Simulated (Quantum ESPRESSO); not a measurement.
**Al2Pd under changes of volume**

One of the cells (17.107 Å³/atom); the others are scaled copies at fixed shape and fractional positions:

```
Pd Al
1.0
     0.00000    2.94954    2.94954
     2.94954    0.00000    2.94954
     2.94954    2.94954    0.00000
Pd Al
1 2
Direct
  0.00000 0.00000 0.00000
  0.75000 0.75000 0.75000
  0.25000 0.25000 0.25000
```

The cell comes from a database or a generator and needn't be the stable form of this composition.

| Quantity | Value |
| --- | --- |
| Program | Quantum ESPRESSO 7.5 |
| Functional | PBEsol |
| Potentials or basis | GBRV 1.5 PBEsol |
| Cutoff | 612 eV |
| Density cutoff | 4898 eV |
| k mesh | 8 × 8 × 8 |
| Occupations | fermi-dirac, width 0.05 eV |
| Spin | no spin polarisation |

| volume (Å³/atom) | energy over the lowest point (meV/atom) | pressure (GPa) |
| --- | --- | --- |
| 16.080 | 20.50 | 7.4 |
| 16.423 | ? | ? |
| 16.765 | 1.07 | 1.6 |
| 17.107 | 0.00 | -0.8 |
| 17.449 | 3.91 | -3.0 |
| 17.791 | 12.27 | -5.0 |
| 18.133 | 24.62 | -6.7 |

What does the run at 16.423 Å³/atom give?

Energy over the lowest point 7.68 meV/atom; pressure 4.4 GPa.

Worked out: A Birch-Murnaghan fit of order 3 (a polynomial in V^(-2/3)) to the other rows has its minimum at 17.00 Å³/atom with B0 = V·E''(V) = 119 GPa and B' = 4.4. It gives 7.67 meV/atom at 16.423 Å³/atom, against the run's 7.68, and -dE/dV = 4.5 GPa, against 4.4.

Energies are extrapolated to zero smearing.

Time and hardware: 7 timed runs behind this (PBEsol single point; inputs of 3 atoms) took 12 to 13 s of wall time each (median 12 s), on 2 MPI ranks of Arm Neoverse V2. Launch command: `OMP_NUM_THREADS=1 mpirun -n 2 pw.x -nk 2 -in pw.in > pw.out`. The hosts were shared with other jobs.
